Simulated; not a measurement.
Runs of the program on Ge2Sb2Te5. It takes space group P-3m1 (No. 164, trigonal). The conventional cell has a = 4.294 Å, b = 4.294 Å, c = 17.101 Å, α = 90.00°, β = 90.00°, γ = 120.00°. Around Te (site symmetry 3m) lie 3 Sb at 3.01 Å. Te (site symmetry 3m) has 3 Ge at 3.00 Å and 3 Sb at 3.20 Å as nearest neighbours. Te (site symmetry -3m) has 6 Ge at 3.04 Å as nearest neighbours. Around Sb (site symmetry 3m) lie 6 Te at 3.01 to 3.20 Å. Around Ge (site symmetry 3m) lie 6 Te at 3.00 to 3.04 Å. The cell comes from a database or a generator and needn't be the stable form of this composition.

| task | level | cell | k mesh | cutoff (eV) | points for each segment of the path | gap on the mesh (eV) | pressure (GPa) | relaxed volume (Å³/atom) | largest force (eV/Å) |
| --- | --- | --- | --- | --- | --- | --- | --- | --- | --- |
| band structure | RPBE | as given | 7 × 7 × 2 | 420 | 10 | 0.27 | 1.7 | - | 0.09 |
| relaxation of cell and atoms | LDA | relaxed | 7 × 7 × 2 | 420 | - | 0.07 | 0.0 | 28.26 | - |
| relaxation of cell and atoms | RPBE+D4 | relaxed | 7 × 7 × 2 | 420 | - | none | 0.0 | (b) | - |
| band structure | r2SCAN | as given | 7 × 7 × 2 | 500 | 10 | 0.22 | -0.5 | - | (a) |
| relaxation of cell and atoms | BLYP+D3(BJ) | relaxed | 7 × 7 × 2 | 420 | - | 0.28 | 0.0 | 30.81 | 0.01 |
| relaxation of cell and atoms | RPBE | relaxed | 5 × 5 × 2 | 420 | - | 0.95 | 0.0 | 36.26 | 0.01 |
| relaxation of cell and atoms | BLYP | relaxed | 5 × 5 × 2 | 420 | - | 0.94 | 0.0 | 39.62 | - |
| band structure | LDA | as given | 7 × 7 × 2 | 420 | 10 | 0.29 | -3.3 | - | 0.20 |

Alike in all rows: potentials or basis built-in PAW; no spin polarisation; smearing fermi-dirac 0.05 eV.

Question: Fill in the values left out.

Answer: (a) 0.27; (b) 28.29.

Caveats: the PAW data sets come from PBE, with cores solved anew for the run's functional, which leaves a small shift of forces and pressure; spin-orbit coupling is left out, which moves the levels of the heavy elements (some runs); the potentials were made for another functional, which shifts forces and pressure (some runs); the plane-wave basis is chosen anew once the cell has moved, so the energies of steps on either side of that aren't comparable (some runs); odd divisions of the mesh miss points on the zone boundary, where band edges often lie, so the gap on the mesh can be too wide (some runs); the volume moved by over 15 % (some runs); pairwise dispersion overbinds metals, which lowers pressure and volume (some runs).

A k mesh can miss the band edges, and the runs leave out spin-orbit coupling on Ge, Sb, Te.

A gap of «none» marks a metal or a gap under the smearing width.

Not every run made on this cell is shown here.

Cost: 8 timed runs behind this (inputs of 9 atoms) took 25 to 83 s of wall time each (median 47 s), on 4 threads of various Arm Neoverse processors. Of these: RPBE band structure, 25 s; LDA cell relaxation, 28 s; LDA band structure, 44 s; BLYP+D3(BJ) cell relaxation, 50 s; BLYP cell relaxation, 81 s; r2SCAN band structure, 83 s. Launch command: `dft run input.yaml --threads 4 --pin off --max-ram 11264MiB --backend cpu --events-out ev --progress --plain --runs-dir out`. The times give a sense of scale, and aren't a controlled comparison. The hosts were shared, so the times are rough. The program was a development build.
